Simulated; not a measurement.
# C2H8BNO: a spread of methods and bases

How do the results and run time of C2H8BNO respond when the settings are drawn wide?

The runs use an electronic-structure code, Gaussian basis; the settings change from run to run.

## (1) The geometry

The geometry comes from an earlier relaxation with PBE0-D4 in a triple-zeta def2 set; it is a stationary point, not always the lowest conformer.

SMILES `CN(C)BO`, 13 atoms, charge 0, spin multiplicity 1.

Atoms are counted from 1 here; the program's logs count them from 0.

Bond lengths: C1–N2 1.442 Å, C1–H6 1.097 Å, C1–H7 1.089 Å, C1–H8 1.097 Å, N2–C3 1.439 Å, N2–B4 1.398 Å, C3–H9 1.097 Å, C3–H10 1.090 Å, C3–H11 1.097 Å, B4–O5 1.375 Å, B4–H12 1.202 Å, O5–H13 0.957 Å. Angles: N2–C1–H6 111.0°, N2–C1–H7 110.0°, N2–C1–H8 111.0°, H6–C1–H7 108.6°, H6–C1–H8 107.6°, H7–C1–H8 108.6°, C1–N2–C3 114.4°, C1–N2–B4 123.0°, C3–N2–B4 122.6°, N2–C3–H9 111.3°, N2–C3–H10 110.0°, N2–C3–H11 111.3°, H9–C3–H10 108.4°, H9–C3–H11 107.5°, H10–C3–H11 108.4°, N2–B4–O5 119.5°, N2–B4–H12 119.4°, O5–B4–H12 121.1° and more.

## (2) MP2/def2-TZVP

This run has atoms shaken by 0.15 Å, relativity set to scalar, the search for lower states set to light.

File in.yaml:

```yaml
crystal:
  periodic: [false, false, false]
  atoms:
    - {symbol: C, position_ang: [-1.325327, -0.126734, -0.350067]}
    - {symbol: N, position_ang: [-0.341809, -0.157850, -0.204137]}
    - {symbol: C, position_ang: [0.518424, -1.251783, 0.797648]}
    - {symbol: B, position_ang: [0.883667, 1.063423, -0.449909]}
    - {symbol: O, position_ang: [0.242265, 1.952630, -1.032627]}
    - {symbol: H, position_ang: [-1.848543, 0.004479, 1.026417]}
    - {symbol: H, position_ang: [-1.734596, 0.800141, -0.311000]}
    - {symbol: H, position_ang: [-1.668196, -1.016828, -0.588113]}
    - {symbol: H, position_ang: [0.214698, -1.328662, 1.615640]}
    - {symbol: H, position_ang: [1.638836, -1.142523, 0.816066]}
    - {symbol: H, position_ang: [0.433441, -2.260036, 0.124062]}
    - {symbol: H, position_ang: [2.050315, 0.727818, -0.381597]}
    - {symbol: H, position_ang: [1.088171, 2.803416, -1.413833]}
basis:
  gaussian: {orbitals: def2-TZVP}
hamiltonian: {xc: {name: HF}, pseudopotentials: {relativity: scalar}}
correlation: {method: mp2}
scf: {lower_state_search: light}
output: {forces: true}
```

The run is started by

```bash
$ dft run in.yaml --threads 4 --pin off --events-out ev --progress --plain --max-ram 10444MiB
```

Standard output, shortened:

```text
Functional definition: HF
  name "HF"
  cite "Fock, Z. Phys. 61, 126 (1930) doi:10.1007/BF01340294"
  parent pbe
[...]
1400 factors; integrals over basis functions are off by at most 1.2e-3 eV
[...]
mean field -6369.08508567 eV, -234.0595597774 hartree, gradient 1.6e-6 eV, S^2 0.000000; 2 other end points of the search recorded, 0 dependent functions left out
5 core orbitals not correlated: weight in the atoms' cores, before any rotation towards them, 1.000 or more for the frozen orbitals, at most 0.000 for the correlated occupied ones
reference -6369.08508567 eV, -234.0595597774 hartree; 15, 15 occupied and 183, 183 virtual orbitals, 1400 factors
second order -24.90696918 eV of doubles, -0.00000000 eV of singles
[...]
Total energy: -6393.99205485 eV, -234.9748740123 hartree
Relativity: scalar
Atom 0 at    -1.325327    -0.126734    -0.350067 Å, force   -47.264077     1.816118    -1.238991 eV/Å
Atom 1 at    -0.341809    -0.157850    -0.204137 Å, force    61.747101     0.421677     8.881463 eV/Å
Atom 2 at     0.518424    -1.251783     0.797648 Å, force     4.853256    -0.989190   -17.388008 eV/Å
Atom 3 at     0.883667     1.063423    -0.449909 Å, force    -0.538031    -8.161290     2.249212 eV/Å
Atom 4 at     0.242265     1.952630    -1.032627 Å, force     1.799839     9.509721    -4.485202 eV/Å
Atom 5 at    -1.848543     0.004479     1.026417 Å, force    -1.125420    -0.429313    -0.693345 eV/Å
Atom 6 at    -1.734596     0.800141    -0.311000 Å, force    -2.794158     2.995765    -1.952127 eV/Å
Atom 7 at    -1.668196    -1.016828    -0.588113 Å, force    -4.654760    -4.102476    -1.956174 eV/Å
Atom 8 at     0.214698    -1.328662     1.615640 Å, force    -5.934816    -0.806503    12.920623 eV/Å
Atom 9 at     1.638836    -1.142523     0.816066 Å, force    -1.194286     0.749505    -0.313132 eV/Å
Atom 10 at     0.433441    -2.260036     0.124062 Å, force    -0.243357     2.027010     2.054839 eV/Å
Atom 11 at     2.050315     0.727818    -0.381597 Å, force    -0.622992     0.573209     0.333422 eV/Å
Atom 12 at     1.088171     2.803416    -1.413833 Å, force    -4.028299    -3.604231     1.587419 eV/Å
Dipole moment:     0.863059     0.423507    -0.323256 e Å
```

It took 5.5 s on 4 threads of Arm Neoverse V2, shared host; peak memory 0.61 GiB.

Largest force 62.384 eV/Å, dipole 4.87 D.

## (3) rPW86-PBE/cc-pVTZ

Set apart from the defaults: density fitting with def2-universal-jkfit, D4 dispersion, the search for lower states set to full.

File in.yaml:

```yaml
crystal:
  periodic: [false, false, false]
  atoms:
    - {symbol: C, position_ang: [-1.406000, -0.076951, -0.058905]}
    - {symbol: N, position_ang: [0.031332, -0.104854, 0.052695]}
    - {symbol: C, position_ang: [0.556413, -1.295090, 0.667194]}
    - {symbol: B, position_ang: [0.851331, 0.934881, -0.396536]}
    - {symbol: O, position_ang: [0.282774, 2.044904, -0.974749]}
    - {symbol: H, position_ang: [-1.878198, -0.145171, 0.928926]}
    - {symbol: H, position_ang: [-1.724269, 0.849827, -0.533084]}
    - {symbol: H, position_ang: [-1.769846, -0.920311, -0.658715]}
    - {symbol: H, position_ang: [0.170781, -1.419954, 1.687063]}
    - {symbol: H, position_ang: [1.643953, -1.240745, 0.715305]}
    - {symbol: H, position_ang: [0.279598, -2.192019, 0.098570]}
    - {symbol: H, position_ang: [2.043534, 0.842927, -0.270439]}
    - {symbol: H, position_ang: [0.938898, 2.687854, -1.242426]}
basis:
  gaussian: {orbitals: cc-pVTZ, fitting: {mean_field: def2-universal-jkfit}}
hamiltonian: {xc: {name: rPW86-PBE}, dispersion: d4}
scf: {lower_state_search: full}
output: {forces: true}
```

Launched as before.

Standard output, shortened:

```text
Functional definition: rPW86-PBE
  name "rPW86-PBE"
  cite "Murray, Lee & Langreth, J. Chem. Theory Comput. 5, 2754 (2009) doi:10.1021/ct900365q"
  cite "Perdew, Burke & Ernzerhof, Phys. Rev. Lett. 77, 3865 (1996) doi:10.1103/PhysRevLett.77.3865"
  parent pbe
[...]
523 factors; integrals over basis functions are off by at most 9.6e-1 eV
[...]
mean field -6436.20020792 eV, -236.5259950277 hartree, gradient 1.1e-5 eV, S^2 0.000000; 0 other end points of the search recorded, 0 dependent functions left out
[...]
reference -6436.20032231 eV, -236.5259992316 hartree; 20, 20 occupied and 242, 242 virtual orbitals, 523 factors
Total energy: -6436.45046777 eV, -236.5351919078 hartree
Atom 0 at    -1.406000    -0.076951    -0.058905 Å, force    -0.428881     0.029767    -0.043809 eV/Å
Atom 1 at     0.031332    -0.104854     0.052695 Å, force     0.104272     0.083797    -0.033825 eV/Å
[...]
Atom 3 at     0.851331     0.934881    -0.396536 Å, force     0.547624    -0.100534     0.086182 eV/Å
Atom 4 at     0.282774     2.044904    -0.974749 Å, force    -0.529841     0.216474    -0.141343 eV/Å
Atom 5 at    -1.878198    -0.145171     0.928926 Å, force    -0.072734    -0.013477     0.093663 eV/Å
Atom 6 at    -1.724269     0.849827    -0.533084 Å, force    -0.046528     0.076158    -0.040099 eV/Å
Atom 7 at    -1.769846    -0.920311    -0.658715 Å, force    -0.062463    -0.085475    -0.054790 eV/Å
Atom 8 at     0.170781    -1.419954     1.687063 Å, force    -0.036070    -0.039686     0.110919 eV/Å
Atom 9 at     1.643953    -1.240745     0.715305 Å, force     0.093658    -0.013230     0.012775 eV/Å
Atom 10 at     0.279598    -2.192019     0.098570 Å, force    -0.025676    -0.113367    -0.040557 eV/Å
Atom 11 at     2.043534     0.842927    -0.270439 Å, force    -0.015637    -0.011529     0.004531 eV/Å
Atom 12 at     0.938898     2.687854    -1.242426 Å, force     0.289675     0.307166    -0.129593 eV/Å
Dipole moment:     0.040989    -0.054525     0.029308 e Å
```

It took 4.5 s on 4 threads of Arm Neoverse V2, shared host.

Largest force 0.590 eV/Å, dipole 0.36 D.

## (4) BLYP/def2-TZVPP

This run has density fitting with def2-universal-jkfit, the search for lower states set to light.

Edit in.yaml of step 3 so:

```diff
@@ -17,5 +17,4 @@
 basis:
-  gaussian: {orbitals: cc-pVTZ, fitting: {mean_field: def2-universal-jkfit}}
-hamiltonian: {xc: {name: rPW86-PBE}, dispersion: d4}
-scf: {lower_state_search: full}
-output: {forces: true}
+  gaussian: {orbitals: def2-TZVPP, fitting: {mean_field: def2-universal-jkfit}}
+hamiltonian: {xc: {name: BLYP}}
+scf: {lower_state_search: light}
```

Launched as before.

Standard output:

```text
Functional definition: BLYP
  name "BLYP"
  cite "Becke, Phys. Rev. A 38, 3098 (1988) doi:10.1103/PhysRevA.38.3098"
  cite "Lee, Yang & Parr, Phys. Rev. B 37, 785 (1988) doi:10.1103/PhysRevB.37.785"
  parameter beta = 0.0042
  parameter a = 0.04918
  parameter b = 0.132
  parameter c = 0.2533
  parameter d = 0.349
  exchange = b88_x(beta = beta)
  correlation = lyp_c(a = a, b = b, c = c, d = d)
523 factors; integrals over basis functions are off by at most 9.6e-1 eV
mean field evaluation 1: about -6401.6506 eV, gradient 9.5e1 eV
mean field evaluation 2: about -6345.5409 eV, gradient 1.8e2 eV
mean field evaluation 4: about -6419.5659 eV, gradient 1.8e1 eV
mean field evaluation 8: about -6420.1296 eV, gradient 2.6e-1 eV
mean field evaluation 16: about -6420.1353 eV, gradient 1.8e-4 eV
mean field -6420.13529411 eV, -235.9356203346 hartree, gradient 2.1e-5 eV, S^2 0.000000; 0 other end points of the search recorded, 0 dependent functions left out
reference -6420.13568979 eV, -235.9356348756 hartree; 20, 20 occupied and 247, 247 virtual orbitals, 523 factors
Total energy: -6420.13568979 eV, -235.9356348756 hartree
```

Wall time 1.6 s (4 threads of Arm Neoverse V2, shared host).

## (5) BLYP/def2-TZVPP

Set apart from the defaults: unrestricted orbitals, density fitting with cc-pVTZ-jkfit, D3(BJ) with three-body dispersion.

Edit in.yaml of step 4 so:

```diff
@@ -17,4 +17,4 @@
 basis:
-  gaussian: {orbitals: def2-TZVPP, fitting: {mean_field: def2-universal-jkfit}}
-hamiltonian: {xc: {name: BLYP}}
-scf: {lower_state_search: light}
+  gaussian: {orbitals: def2-TZVPP, fitting: {mean_field: cc-pVTZ-jkfit}}
+magnetization: {spin_polarized: true, initial_magnetization: 0}
+hamiltonian: {xc: {name: BLYP}, dispersion: d3bjatm}
```

Launched as before.

Standard output:

```text
Functional definition: BLYP
  name "BLYP"
  cite "Becke, Phys. Rev. A 38, 3098 (1988) doi:10.1103/PhysRevA.38.3098"
  cite "Lee, Yang & Parr, Phys. Rev. B 37, 785 (1988) doi:10.1103/PhysRevB.37.785"
  parameter beta = 0.0042
  parameter a = 0.04918
  parameter b = 0.132
  parameter c = 0.2533
  parameter d = 0.349
  exchange = b88_x(beta = beta)
  correlation = lyp_c(a = a, b = b, c = c, d = d)
635 factors; integrals over basis functions are off by at most 7.1e-1 eV
mean field evaluation 1: about -6401.6449 eV, gradient 6.7e1 eV
mean field evaluation 2: about -6345.5367 eV, gradient 1.3e2 eV
mean field evaluation 4: about -6419.5636 eV, gradient 1.2e1 eV
mean field evaluation 8: about -6420.1327 eV, gradient 2.3e-1 eV
mean field evaluation 16: about -6420.1329 eV, gradient 2.5e-5 eV
mean field -6420.13290643 eV, -235.9355325888 hartree, gradient 2.5e-5 eV, S^2 0.000000; 0 other end points of the search recorded, 0 dependent functions left out
reference -6420.13330210 eV, -235.9355471297 hartree; 20, 20 occupied and 247, 247 virtual orbitals, 635 factors
Total energy: -6420.61488867 eV, -235.9532451096 hartree
```

Wall time 2.9 s (4 threads of Arm Neoverse V2, shared host).

⟨S²⟩ 0.000.

## (6) PBE0-DH/6-31G

Set apart from the defaults: unrestricted orbitals, atoms shaken by 0.08 Å, the search for lower states set to light.

File in.yaml:

```yaml
crystal:
  periodic: [false, false, false]
  atoms:
    - {symbol: C, position_ang: [-1.508551, -0.125488, -0.134609]}
    - {symbol: N, position_ang: [0.031716, -0.132918, 0.101398]}
    - {symbol: C, position_ang: [0.580257, -1.428636, 0.660286]}
    - {symbol: B, position_ang: [0.884003, 0.966681, -0.561021]}
    - {symbol: O, position_ang: [0.327599, 2.002240, -1.105234]}
    - {symbol: H, position_ang: [-1.952185, -0.019138, 1.062756]}
    - {symbol: H, position_ang: [-1.580005, 0.645126, -0.545862]}
    - {symbol: H, position_ang: [-1.812712, -0.974999, -0.559379]}
    - {symbol: H, position_ang: [0.035206, -1.524559, 1.613863]}
    - {symbol: H, position_ang: [1.699818, -1.154838, 0.647054]}
    - {symbol: H, position_ang: [0.252015, -2.401129, 0.125968]}
    - {symbol: H, position_ang: [2.050198, 0.681997, -0.313883]}
    - {symbol: H, position_ang: [0.854564, 2.714689, -1.104136]}
basis:
  gaussian: {orbitals: 6-31G}
magnetization: {spin_polarized: true, initial_magnetization: 0}
hamiltonian: {xc: {name: PBE0-DH}}
scf: {lower_state_search: light}
```

The command is unchanged.

Standard output, shortened:

```text
Functional definition: PBE0-DH
  name "PBE0-DH"
  cite "Brémond & Adamo, J. Chem. Phys. 135, 024106 (2011) doi:10.1063/1.3604569"
  cite "Perdew, Burke & Ernzerhof, Phys. Rev. Lett. 77, 3865 (1996) doi:10.1103/PhysRevLett.77.3865"
[...]
843 factors; integrals over basis functions are off by at most 2.8e-4 eV
[...]
mean field -6403.15592161 eV, -235.3116399042 hartree, gradient 1.3e-6 eV, S^2 0.000000; 0 other end points of the search recorded, 0 dependent functions left out
5 core orbitals not correlated: weight in the atoms' cores, before any rotation towards them, 1.000 or more for the frozen orbitals, at most 0.000 for the correlated occupied ones
reference -6403.15593383 eV, -235.3116403531 hartree; 15, 15 occupied and 41, 41 virtual orbitals, 843 factors
second order -16.35138231 eV of doubles, -0.00000000 eV of singles
Total energy: -6405.19985661 eV, -235.3867531302 hartree
```

It took 1.1 s on 4 threads of Arm Neoverse V2, shared host.

⟨S²⟩ 0.000.

[end of part 1 of 2]
